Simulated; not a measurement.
**Li3LaTe: a trial structure relaxed**

Where does this trial cell of Li3LaTe go when cell and atoms are let free?

Program: an electronic-structure code. Level of theory: DFT PBE, scalar-relativistic, plane waves, PAW. These are calculated values, not measurements.

### 1 The system as given

It takes space group P4mm (No. 99, tetragonal). Conventional cell: a = 4.729 Å, b = 4.729 Å, c = 4.730 Å, α = 90.00°, β = 90.00°, γ = 90.00°. Around Li (site symmetry 2mm) lie 2 Te at 2.36 Å. Around Li (site symmetry 4mm) lie 2 Te at 2.36 to 2.37 Å. La (site symmetry 4mm) is surrounded by 12 Li at 3.32 to 3.37 Å. Around Te (site symmetry 4mm) lie 6 Li at 2.36 to 2.37 Å.

As a file:

```
CELL_PARAMETERS angstrom
4.72926 0.00000 0.00000
0.00000 4.72926 0.00000
0.00000 0.00000 4.72959
ATOMIC_POSITIONS crystal
Li 0.00000 0.50000 0.51366
Li 0.00000 0.00000 0.01403
Li 0.50000 0.00000 0.51366
La 0.50000 0.50000 0.00573
Te 0.00000 0.00000 0.51460
```

A structure generator made this guess: species swapped into a database cell of CsInBr3 (P4mm, No. 99), with La on the Cs sites, Te on the In sites and Li on the Br sites. The dimensions are guesses.

### 2 Probe: one point on a coarse mesh

Input file input.yaml:

```yaml
crystal:
  lattice:
    - [4.7292598, 0.0, 0.0]
    - [0.0, 4.7292598, 0.0]
    - [0.0, 0.0, 4.72958709]
  atoms:
    - { symbol: Li, position: [0.0, 0.5, 0.51366401] }
    - { symbol: Li, position: [0.0, 0.0, 0.014031] }
    - { symbol: Li, position: [0.5, 0.0, 0.51366401] }
    - { symbol: La, position: [0.5, 0.5, 0.00573] }
    - { symbol: Te, position: [0.0, 0.0, 0.51460201] }
basis:
  ecutwfc: 420
kpoints:
  mp_grid: { grid: [4, 4, 4] }
hamiltonian:
  xc: pbe
scf:
  occupations: { method: gaussian, width: 0.1 }
  lower_state_search: "off"
output:
  forces: true
  stress: true
  eigenvalues: true
```

On the command line:

```console
$ dft run input.yaml --threads 1 --pin off --max-ram 2560MiB --backend cpu --events-out ev --progress --plain --runs-dir out
```

The log of the run, cut to the lines that bear on the results:

```text
[...]
SCF converged after 7 iterations
Free energy (F): -13844.347605 eV
[...]
E sigma→0 (E₀):  -13844.329425 eV
Entropy (-TS):   -0.036361 eV (-7.272 meV/atom)
Fermi energy:    8.445826 eV
[...]
--- Forces (eV/Å), atoms counted from 1 ---
  atom   1  Li    -0.00000000     0.00000000    -0.06499748
  atom   2  Li     0.00000000     0.00000000     0.03414984
  atom   3  Li     0.00000000     0.00000000    -0.06499748
  atom   4  La     0.00000000     0.00000000     0.06773200
  atom   5  Te    -0.00000000     0.00000000     0.02810482
[...]
--- Stress (GPa, compression-positive) ---
        7.973299       0.000000       0.000000
        0.000000       7.973299       0.000000
        0.000000       0.000000       7.964937
  P = ⅓ Tr σ = 7.9705 GPa (79.705 kbar)
--- Band table (eV; the first three rows and the last of 18) ---
  k-point 0: bands = ["-38.2093", "-38.2023", "-38.2020", "-29.3511", "-29.3511", "-29.3091", "-29.3091", "-29.3091", "-25.0701", "-8.7014", "-8.7014", "-8.7014", "-3.9731", "4.1715", "4.1721", "4.1721", "6.9256", "7.7475", "7.7506", "9.3874", "9.3874", "9.3878", "9.5413"]
[...]
```

It took 4.6 s on 1 thread of AMD EPYC 7R43 (Zen 3), shared host; peak memory 0.4 GiB.

Read-out: pressure 8.0 GPa, largest force 0.07 eV/Å, gap on this mesh none (metal). A cheap, loose relaxation comes first.

### 3 A loose first relaxation

Changes to input.yaml since step 2:

```diff
@@ -24 +24,6 @@
   eigenvalues: true
+relax:
+  adjacent_minimum: "off"
+  f_tol: 0.04
+  max_steps: 70
+  cell: { stress_tol: 0.4 }
```

On the command line:

```console
$ dft run input.yaml --threads 1 --pin off --max-ram 2560MiB --backend cpu --events-out ev --progress --plain --runs-dir out
```

The log of the run:

```text
Warning: RAYON_NUM_THREADS=1 ignored (pool sized by the plan → 1); use --threads N
Engine: dft, x86_64-unknown-linux-gnu
Pseudopotentials: kind: paw
Pseudopotential: Li, paw, valence charge 3, recommended cutoff 420 eV (normal), Li.paw
Pseudopotential: La, paw, valence charge 11, recommended cutoff 420 eV (normal), La.paw
Pseudopotential: Te, paw, valence charge 16, recommended cutoff 420 eV (normal), Te.paw
Functional definition: PBE
  parameter kappa = 0.804
  parameter beta = 0.06672455060314922
  exchange = pbe_x(kappa = kappa, mu = beta*pi^2/3)
  correlation = pbe_c(beta = beta)
Crystal: 5 atoms, lattice volume = 105.781 Å³
Basis set: ecut = 420 eV, 2103 PW (Γ), exchange–correlation on 64×64×64 points (8 copies of the dense FFT grid, shifted against one another)
Bands: 23, of which v1, the nominal top of the filled ones, is band 18 counted from 1 (17 counted from 0)
Symmetry: 8 space group operations
Space group: P4mm (ITA 99), of the structure as read, at distance tolerance 4.7e-5 Å
k-points: 18 of 64 (time reversal used)
Non-local potential: Li, projectors of the file, l = 0: 3, l = 1: 2, l = 2: 1
Non-local potential: La, projectors of the file, l = 0: 3, l = 1: 2, l = 2: 2, l = 3: 3
Non-local potential: Te, projectors of the file, l = 0: 2, l = 1: 2, l = 2: 2, l = 3: 2
PAW form: soft (Blöchl's): semilocal exchange-correlation on the pseudo side does not see the compensation charge
PAW one-centre angular grid: Li, 110 points (default); XC on 64 Gauss nodes
PAW one-centre angular grid: La, 590 points (default); XC on 64 Gauss nodes
PAW one-centre angular grid: Te, 590 points (default); XC on 64 Gauss nodes
Initial density: superposition of atomic densities (neutral atoms: chi_scale 0, normalization atom), corrected by the library's trained network
Initial wavefunctions: pseudopotential atomic-orbital guess
Functional: x = pbe(κ = 0.804, μ = 0.2195149727645171), c = pbe(β = 0.06672455060314922)
SCF iter   1: F=—  HF=-13844.358800 eV  |F-HF|=—  |Δ(HF+E_count)|=         —  Δρ=3.16e-3  dr2=3.71e-2  ethr=1.77e-3  ⟨swp⟩=6.6  Hψ=1901  notcnv=0
preconditioner: auto → Kerker (q_TF=auto, 2.280 Å⁻¹)  [metal: Δε(μ)=0.034 eV  Ē_g=3.812 eV  σ=0.100 eV  W_gap=0.19  n_scr=18 (ndim 8)  ℏωp=11.4 eV  f_vac=0.000  D(μ)=6.84/eV (n_scr^D=80)]
SCF iter   2: F=—  HF=-13844.350868 eV  |F-HF|=—  |Δ(HF+E_count)|=   7.93e-3  Δρ=2.01e-3  dr2=1.35e-2  ethr=1.03e-4  ⟨swp⟩=2.2  Hψ=677  notcnv=0  defer=5
SCF iter   3: F=—  HF=-13844.347729 eV  |F-HF|=—  |Δ(HF+E_count)|=   3.14e-3  Δρ=5.13e-4  dr2=6.68e-4  ethr=3.75e-5  ⟨swp⟩=2.2  Hψ=592  notcnv=0  defer=5
SCF iter   4: F=—  HF=-13844.347575 eV  |F-HF|=—  |Δ(HF+E_count)|=   1.53e-4  Δρ=1.72e-4  dr2=3.67e-5  ethr=1.85e-6  ⟨swp⟩=2.1  Hψ=592  notcnv=0  defer=5
SCF iter   5: F=—  HF=-13844.347605 eV  |F-HF|=—  |Δ(HF+E_count)|=   2.92e-5  Δρ=6.04e-5  dr2=4.41e-6  ethr=1.02e-7  ⟨swp⟩=2.1  Hψ=585  notcnv=0  defer=3
SCF iter   6: F=—  HF=-13844.347605 eV  |F-HF|=—  |Δ(HF+E_count)|=   6.43e-7  Δρ=1.50e-5  dr2=2.81e-7  ethr=1.22e-8  ⟨swp⟩=2.8  Hψ=738  notcnv=0  defer=3
SCF iter   7: F=-13844.347605 eV  HF=-13844.347605 eV  |F-HF|=4.75e-9  |Δ(HF+E_count)|=   1.67e-8  Δρ=3.73e-6  dr2=1.59e-8  ethr=2.78e-10  ⟨swp⟩=8.4  Hψ=2076  notcnv=0
SCF 1 converged in 7 iterations: F = -13844.347605 eV  dr2 = 1.59e-8
relax step   1: F+E_penalty+E_count = -13844.34760522 eV  Δ(F+E_penalty+E_count) = +0.000e0 eV  max|allowed force component| = 6.773e-2 eV/Å  Δτ_max = 0.0000 Å  P = +7.971 GPa  Ω = 105.781 Å³  (7 SCF iters, dr2 threshold 1.00e-7 eV, accepted)
Crystal: 5 atoms, lattice volume = 122.015 Å³
Basis set: ecut = 420 eV, 2373 PW (Γ), exchange–correlation on 64×64×64 points (8 copies of the dense FFT grid, shifted against one another)
Initial density: handed on by an earlier stage of this run
Initial wavefunctions: those handed on with the density
iter 1 solved again at ethr=2.70e-4 eV; its pass at ethr=3.10e-3 eV (dr2=9.73e-2 eV) is discarded
SCF iter   1: F=—  HF=-13844.899456 eV  |F-HF|=—  |Δ(HF+E_count)|=         —  Δρ=5.84e-3  dr2=9.77e-2  ethr=2.70e-4  ⟨swp⟩=1.0  Hψ=3239  notcnv=0
preconditioner: auto → Resta (q_TF=auto, 2.226 Å⁻¹)  ε∞=11.5  [insulator: Δε(μ)=0.120 eV  Ē_g=3.288 eV  σ=0.100 eV  W_gap=0.60  n_scr=26 (ndim 8)  ℏωp=10.6 eV  f_vac=0.000  D(μ)=4.06/eV (n_scr^D=26)  ε∞_Penn≈11.5]
SCF iter   2: F=—  HF=-13844.872399 eV  |F-HF|=—  |Δ(HF+E_count)|=   2.71e-2  Δρ=2.82e-3  dr2=2.34e-2  ethr=2.70e-4  ⟨swp⟩=2.5  Hψ=604  notcnv=0
SCF iter   3: F=—  HF=-13844.864318 eV  |F-HF|=—  |Δ(HF+E_count)|=   8.08e-3  Δρ=3.49e-4  dr2=2.11e-4  ethr=6.51e-5  ⟨swp⟩=2.2  Hψ=579  notcnv=0
SCF iter   4: F=—  HF=-13844.864429 eV  |F-HF|=—  |Δ(HF+E_count)|=   1.12e-4  Δρ=1.34e-4  dr2=2.83e-5  ethr=5.87e-7  ⟨swp⟩=2.3  Hψ=771  notcnv=0
SCF iter   5: F=—  HF=-13844.864429 eV  |F-HF|=—  |Δ(HF+E_count)|=   2.78e-7  Δρ=5.56e-5  dr2=5.59e-6  ethr=7.85e-8  ⟨swp⟩=2.6  Hψ=660  notcnv=0
SCF iter   6: F=—  HF=-13844.864428 eV  |F-HF|=—  |Δ(HF+E_count)|=   1.13e-6  Δρ=1.45e-5  dr2=5.06e-7  ethr=1.55e-8  ⟨swp⟩=2.0  Hψ=591  notcnv=0
SCF iter   7: F=-13844.864428 eV  HF=-13844.864428 eV  |F-HF|=9.43e-9  |Δ(HF+E_count)|=   9.64e-9  Δρ=3.78e-6  dr2=2.04e-8  ethr=1.39e-9  ⟨swp⟩=8.3  Hψ=2088  notcnv=0
SCF 2 converged in 7 iterations: F = -13844.864428 eV  dr2 = 2.04e-8
relax step   2: F+E_penalty+E_count = -13844.86442793 eV  Δ(F+E_penalty+E_count) = -5.168e-1 eV  max|allowed force component| = 6.840e-2 eV/Å  Δτ_max = 0.0187 Å  P = +2.574 GPa  Ω = 122.015 Å³  energy of the carried Pulay correction = -9.137e-4 eV  (7 SCF iters, dr2 threshold 5.00e-7 eV, accepted)
Crystal: 5 atoms, lattice volume = 131.806 Å³
Basis set: ecut = 420 eV, 2553 PW (Γ), exchange–correlation on 64×64×64 points (8 copies of the dense FFT grid, shifted against one another)
iter 1 solved again at ethr=8.96e-5 eV; its pass at ethr=3.10e-3 eV (dr2=3.23e-2 eV) is discarded
SCF iter   1: F=—  HF=-13844.975469 eV  |F-HF|=—  |Δ(HF+E_count)|=         —  Δρ=3.60e-3  dr2=3.55e-2  ethr=8.96e-5  ⟨swp⟩=1.9  Hψ=3112  notcnv=0
preconditioner: auto → Kerker (q_TF=auto, 2.198 Å⁻¹)  [metal: Δε(μ)=0.009 eV  Ē_g=3.038 eV  σ=0.100 eV  W_gap=0.05  n_scr=26 (ndim 8)  ℏωp=10.2 eV  f_vac=0.000  D(μ)=4.84/eV (n_scr^D=32)]
SCF iter   2: F=—  HF=-13844.966689 eV  |F-HF|=—  |Δ(HF+E_count)|=   8.78e-3  Δρ=1.89e-3  dr2=1.13e-2  ethr=8.96e-5  ⟨swp⟩=2.3  Hψ=531  notcnv=0
SCF iter   3: F=—  HF=-13844.963385 eV  |F-HF|=—  |Δ(HF+E_count)|=   3.30e-3  Δρ=3.41e-4  dr2=2.99e-4  ethr=3.15e-5  ⟨swp⟩=2.1  Hψ=638  notcnv=0
SCF iter   4: F=—  HF=-13844.963535 eV  |F-HF|=—  |Δ(HF+E_count)|=   1.50e-4  Δρ=1.63e-4  dr2=8.14e-5  ethr=8.31e-7  ⟨swp⟩=2.3  Hψ=748  notcnv=0
SCF iter   5: F=—  HF=-13844.963524 eV  |F-HF|=—  |Δ(HF+E_count)|=   1.11e-5  Δρ=6.65e-5  dr2=1.33e-5  ethr=2.26e-7  ⟨swp⟩=2.2  Hψ=549  notcnv=0
SCF iter   6: F=-13844.963521 eV  HF=-13844.963522 eV  |F-HF|=1.73e-7  |Δ(HF+E_count)|=   2.01e-6  Δρ=1.27e-5  dr2=4.05e-7  ethr=1.39e-9  ⟨swp⟩=7.6  Hψ=2694  notcnv=0
SCF 3 converged in 6 iterations: F = -13844.963521 eV  dr2 = 4.05e-7
relax step   3: F+E_penalty+E_count = -13844.96352134 eV  Δ(F+E_penalty+E_count) = -9.909e-2 eV  max|allowed force component| = 2.164e-1 eV/Å  Δτ_max = 0.0437 Å  P = +0.392 GPa  Ω = 131.806 Å³  energy of the carried Pulay correction = -1.405e-3 eV  (6 SCF iters, dr2 threshold 5.00e-7 eV, accepted)
[... from here on, the SCF cycles and remarks between the steps are left out ...]
relax step   4: F+E_penalty+E_count = -13845.12512649 eV  Δ(F+E_penalty+E_count) = -1.616e-1 eV  max|allowed force component| = 6.281e-1 eV/Å  Δτ_max = 0.1954 Å  P = -1.093 GPa  Ω = 138.287 Å³  energy of the carried Pulay correction = -1.709e-3 eV  (8 SCF iters, dr2 threshold 5.00e-7 eV, accepted)
relax step   5: F+E_penalty+E_count = -13845.46037166 eV  Δ(F+E_penalty+E_count) = -3.352e-1 eV  max|allowed force component| = 6.711e-1 eV/Å  Δτ_max = 0.1998 Å  P = -1.864 GPa  Ω = 138.688 Å³  energy of the carried Pulay correction = -1.727e-3 eV  (8 SCF iters, dr2 threshold 5.00e-7 eV, accepted)
relax step   6: F+E_penalty+E_count = -13845.94557666 eV  Δ(F+E_penalty+E_count) = -4.852e-1 eV  max|allowed force component| = 5.496e-1 eV/Å  Δτ_max = 0.1978 Å  P = -2.203 GPa  Ω = 133.754 Å³  energy of the carried Pulay correction = -1.498e-3 eV  (7 SCF iters, dr2 threshold 5.00e-7 eV, accepted)
relax step   7: F+E_penalty+E_count = -13846.47902527 eV  Δ(F+E_penalty+E_count) = -5.334e-1 eV  max|allowed force component| = 2.336e-1 eV/Å  Δτ_max = 0.1790 Å  P = -1.561 GPa  Ω = 123.720 Å³  energy of the carried Pulay correction = -1.002e-3 eV  (7 SCF iters, dr2 threshold 5.00e-7 eV, accepted)
relax step   8: F+E_penalty+E_count = -13846.66796033 eV  Δ(F+E_penalty+E_count) = -1.889e-1 eV  max|allowed force component| = 2.281e-1 eV/Å  Δτ_max = 0.0628 Å  P = +0.821 GPa  Ω = 113.965 Å³  energy of the carried Pulay correction = -4.774e-4 eV  (6 SCF iters, dr2 threshold 5.00e-7 eV, accepted)
relax step   9: F+E_penalty+E_count = -13846.75860977 eV  Δ(F+E_penalty+E_count) = -9.065e-2 eV  max|allowed force component| = 2.190e-1 eV/Å  Δτ_max = 0.0678 Å  P = +0.627 GPa  Ω = 115.183 Å³  energy of the carried Pulay correction = -5.454e-4 eV  (6 SCF iters, dr2 threshold 5.00e-7 eV, accepted)
relax step  10: F+E_penalty+E_count = -13846.79879668 eV  Δ(F+E_penalty+E_count) = -4.019e-2 eV  max|allowed force component| = 7.370e-2 eV/Å  Δτ_max = 0.0485 Å  P = -0.201 GPa  Ω = 117.706 Å³  energy of the carried Pulay correction = -6.840e-4 eV  (6 SCF iters, dr2 threshold 5.00e-7 eV, accepted)
relax step  11: F+E_penalty+E_count = -13846.79972748 eV  Δ(F+E_penalty+E_count) = -9.308e-4 eV  max|allowed force component| = 6.647e-2 eV/Å  Δτ_max = 0.0037 Å  P = -0.115 GPa  Ω = 117.434 Å³  energy of the carried Pulay correction = -6.692e-4 eV  (4 SCF iters, dr2 threshold 3.39e-7 eV, accepted)
relax step  12: F+E_penalty+E_count = -13846.80098693 eV  Δ(F+E_penalty+E_count) = -1.259e-3 eV  max|allowed force component| = 1.743e-2 eV/Å  Δτ_max = 0.0238 Å  P = -0.031 GPa  Ω = 117.253 Å³  energy of the carried Pulay correction = -6.594e-4 eV  (5 SCF iters, dr2 threshold 2.76e-7 eV, accepted)
relax step  13: F+E_penalty+E_count = -13846.85487730 eV  Δ(F+E_penalty+E_count) = -5.389e-2 eV  max|allowed force component| = 1.412e-2 eV/Å  Δτ_max = 0.0000 Å  P = +0.613 GPa  Ω = 117.253 Å³  stress off target by 1.71e0 GPa  SCF on the basis re-selected at this cell (its energy is not comparable with the rows above)  (6 SCF iters)
relax step  14: F+E_penalty+E_count = -13846.88091078 eV  Δ(F+E_penalty+E_count) = -2.603e-2 eV  max|allowed force component| = 1.542e-1 eV/Å  Δτ_max = 0.0280 Å  P = +0.134 GPa  Ω = 120.203 Å³  energy of the carried Pulay correction = -1.732e-4 eV  (7 SCF iters, dr2 threshold 5.00e-7 eV, accepted)
relax step  15: F+E_penalty+E_count = -13846.88923403 eV  Δ(F+E_penalty+E_count) = -8.323e-3 eV  max|allowed force component| = 2.617e-2 eV/Å  Δτ_max = 0.0368 Å  P = +0.053 GPa  Ω = 120.850 Å³  energy of the carried Pulay correction = -2.166e-4 eV  (6 SCF iters, dr2 threshold 5.00e-7 eV, accepted)
iter 1 solved again at ethr=2.32e-7 eV; its pass at ethr=3.10e-3 eV (dr2=8.36e-5 eV) is discarded
SCF iter   1: F=—  HF=-13846.889161 eV  |F-HF|=—  |Δ(HF+E_count)|=         —  Δρ=1.87e-4  dr2=1.10e-6  ethr=2.32e-7  ⟨swp⟩=4.1  Hψ=3214  notcnv=0
preconditioner: auto → Kerker (q_TF=auto, 2.230 Å⁻¹)  [metal: Δε(μ)=0.025 eV  Ē_g=3.514 eV  σ=0.100 eV  W_gap=0.14  n_scr=20 (ndim 8)  ℏωp=10.7 eV  f_vac=0.000  D(μ)=6.47/eV (n_scr^D=58)]
SCF iter   2: F=—  HF=-13846.889374 eV  |F-HF|=—  |Δ(HF+E_count)|=   2.12e-4  Δρ=9.45e-5  dr2=3.06e-7  ethr=3.06e-9  ⟨swp⟩=2.0  Hψ=745  notcnv=0
SCF iter   3: F=—  HF=-13846.889451 eV  |F-HF|=—  |Δ(HF+E_count)|=   7.73e-5  Δρ=7.30e-6  dr2=1.99e-8  ethr=8.51e-10  ⟨swp⟩=2.0  Hψ=743  notcnv=0
SCF iter   4: F=—  HF=-13846.889451 eV  |F-HF|=—  |Δ(HF+E_count)|=   3.83e-7  Δρ=1.89e-6  dr2=5.89e-9  ethr=8.89e-12  ⟨swp⟩=5.4  Hψ=1617  notcnv=0
SCF iter   5: F=-13846.889451 eV  HF=-13846.889451 eV  |F-HF|=4.00e-11  |Δ(HF+E_count)|=   1.03e-8  Δρ=2.81e-7  dr2=1.60e-10  ethr=8.89e-12  ⟨swp⟩=4.8  Hψ=1366  notcnv=0
SCF 16 converged in 5 iterations: F = -13846.889451 eV  dr2 = 1.60e-10
relax step  16: F+E_penalty+E_count = -13846.88945122 eV  Δ(F+E_penalty+E_count) = -2.172e-4 eV  max|allowed force component| = 2.620e-2 eV/Å  Δτ_max = 0.0000 Å  P = +0.052 GPa  Ω = 120.850 Å³  stress off target by 1.28e-1 GPa  SCF on the basis re-selected at this cell (its energy is not comparable with the rows above)  (5 SCF iters)
basis re-selected at this cell: Δ(F+E_penalty+E_count) = -2.172e-4 eV, ΔP = -0.001 GPa vs the last step (what re-selecting the basis moved, of the pressure what is left beyond the Pulay correction that the steps carried, after the strain that the cell walked since its last selection, with what the two solves' SCF thresholds leave and, on support functions, any second-order correction that the steps lacked; it is no measure of the basis error at this ecutwfc). This SCF's stress stands 1.28e-1 GPa from its target on what of the cell is left free (relax.cell.stress_tol is 4.00e-1 GPa) and its largest allowed force component is 2.62e-2 eV/Å (relax.f_tol is 4.00e-2 eV/Å): within both
SCF converged after 5 iterations
Free energy (F): -13846.889451 eV
Harris-Foulkes:  -13846.889451 eV  (|F-HF|=4.00e-11)
Internal energy: -13846.857124 eV  (E = F + TS)
E sigma→0 (E₀):  -13846.873288 eV
Entropy (-TS):   -0.032327 eV (-6.465 meV/atom)
Fermi energy:    6.968852 eV
--- Per-component energies (eV) ---
  E_band       = -622.438965
  E_kinetic    = 437.536470
  E_local      = -2560.600797  (includes V_loc(G=0)·N_el)
  E_nonlocal   = -314.643325
  E_hartree    = 1295.007717
  E_xc         = -294.914698
  E_vxc        = -292.101510  (∫ρ·V_xc dr)
  E_paw        = -10142.315183  (= ΣΔE_a)
  E_vpaw       = -482.645392  (= ΣTr[D̂ρ^β])
  E_aug_tail   = -0.000129  (compensation charges beyond the density's cutoff)
  E_ewald      = -2266.927178
  E_smearing   = -0.032327  (= −TS)
  E_closure    = 0.000000  (closes the sum)
  Σ components = -13846.889451   (vs F -13846.889451, Δ=0.00e0)
--- Forces (eV/Å), atoms counted from 1 ---
  atom   1  Li    -0.00000000     0.00000000    -0.01247745
  atom   2  Li    -0.00000000     0.00000000    -0.00069266
  atom   3  Li     0.00000000    -0.00000000    -0.01247745
  atom   4  La    -0.00000000    -0.00000000     0.02620086
  atom   5  Te     0.00000000    -0.00000000    -0.00055222
  max |Σ_I F_I| component: 1.08e-6 eV/Å
--- Stress (GPa, compression-positive) ---
        0.014290       0.000000       0.000000
        0.000000       0.014290       0.000000
        0.000000       0.000000       0.127599
  P = ⅓ Tr σ = 0.0521 GPa (0.521 kbar)
--- Band table (eV; the first three rows and the last of 18) ---
  k-point 0: bands = ["-39.6618", "-39.6503", "-39.4219", "-30.5261", "-30.5227", "-30.5227", "-30.5146", "-30.5074", "-26.4294", "-10.1308", "-10.0383", "-10.0383", "-5.1228", "2.5352", "4.1680", "4.1680", "4.9010", "6.1847", "8.0118", "8.0572", "8.0572", "8.1042", "8.1269"]
  k-point 1: bands = ["-39.6617", "-39.6503", "-39.4219", "-30.5261", "-30.5227", "-30.5227", "-30.5145", "-30.5074", "-26.4294", "-10.1324", "-10.0382", "-10.0382", "-5.1195", "2.4105", "4.1613", "4.1613", "5.3570", "6.1725", "7.9795", "7.9795", "8.0175", "8.0585", "8.1258"]
  k-point 2: bands = ["-39.6617", "-39.6503", "-39.4219", "-30.5261", "-30.5227", "-30.5227", "-30.5146", "-30.5074", "-26.4294", "-10.1341", "-10.0380", "-10.0380", "-5.1163", "2.3057", "4.1545", "4.1545", "5.9940", "6.1604", "7.6180", "7.9158", "7.9158", "8.0230", "8.1248"]
  k-point 17: bands = ["-39.6557", "-39.6557", "-39.4222", "-30.5253", "-30.5228", "-30.5228", "-30.5159", "-30.5055", "-26.4070", "-10.2228", "-10.2228", "-10.0572", "-4.8312", "2.7551", "2.7551", "2.8620", "6.8236", "6.8236", "6.9322", "8.0586", "8.0749", "8.0749", "8.1902"]
--- Relaxed structure (14 steps of the walk, 14 accepted, 2 SCFs on fresh bases) ---
  F+E_penalty+E_count = -13846.88945122 eV   max|allowed force component| = 2.620e-2 eV/Å   (the final SCF, on the basis selected at the relaxed cell)
  cell:  # Å, volume = 120.8503 Å³
    - [4.371842444132263, -7.703542072916393e-34, 1.1362724557551679e-32]
    - [-1.1555313109374588e-33, 4.371842444132263, 0.0]
    - [1.1363510918690147e-32, 0.0, 6.322933237296578]
  atoms:
    - { symbol: Li, position: [1.8020240723323203e-34, 0.5, 0.4141457306136444] }
    - { symbol: Li, position: [5.161729969901044e-34, -3.2944368572595385e-83, 0.13285018338811036] }
    - { symbol: Li, position: [0.5, -1.0691058840368783e-50, 0.4141457306136444] }
    - { symbol: La, position: [0.5, 0.5, -0.10035518381685016] }
    - { symbol: Te, position: [4.143637273668102e-34, 6.588873714519077e-83, 0.7009045692014508] }
```

It took 91 s on 1 thread of AMD EPYC 7R43 (Zen 3), shared host; peak memory 0.43 GiB.

The steps of the relaxation:

| step | E - E(step 1) (eV/cell) | largest force component (eV/Å) | pressure (GPa) | volume (Å³) |
| --- | --- | --- | --- | --- |
| 1 | 0.0000 | 0.0677 | 7.97 | 105.78 |
| 2 | -0.5168 | 0.0684 | 2.57 | 122.02 |
| 3 | -0.6159 | 0.2164 | 0.39 | 131.81 |
| 4 | -0.7775 | 0.6281 | -1.09 | 138.29 |
| 5 | -1.1128 | 0.6711 | -1.86 | 138.69 |
| 6 | -1.5980 | 0.5496 | -2.20 | 133.75 |
| 7 | -2.1314 | 0.2336 | -1.56 | 123.72 |
| 8 | -2.3204 | 0.2281 | 0.82 | 113.97 |
| 9 | -2.4110 | 0.2190 | 0.63 | 115.18 |
| 10 | -2.4512 | 0.0737 | -0.20 | 117.71 |
| 11 | -2.4521 | 0.0665 | -0.12 | 117.43 |
| 12 | -2.4534 | 0.0174 | -0.03 | 117.25 |
| 13 | -2.5073 | 0.0141 | 0.61 | 117.25 |
| 14 | -2.5333 | 0.1542 | 0.13 | 120.20 |
| 15 | -2.5416 | 0.0262 | 0.05 | 120.85 |
| 16 | -2.5418 | 0.0262 | 0.05 | 120.85 |

Step 1 is the start. Steps 13, 16 each repeat the geometry before them on a plane-wave basis chosen anew, so the energy can jump there without any move.

|  | before | after | change |
| --- | --- | --- | --- |
| a (Å) | 4.729 | 4.372 | -7.6 % |
| b (Å) | 4.729 | 4.372 | -7.6 % |
| c (Å) | 4.730 | 6.323 | +33.7 % |
| volume (Å³/atom) | 21.16 | 24.17 | +14.2 % |
| shortest distance (Å) | 2.362 | 2.731 | +15.6 % |
| space group (0.01 Å) | P4mm | P4mm | same |

Forces and stress were held to the start's 8 operations: a distortion of lower symmetry was not tested.

[end of part 1 of 3]
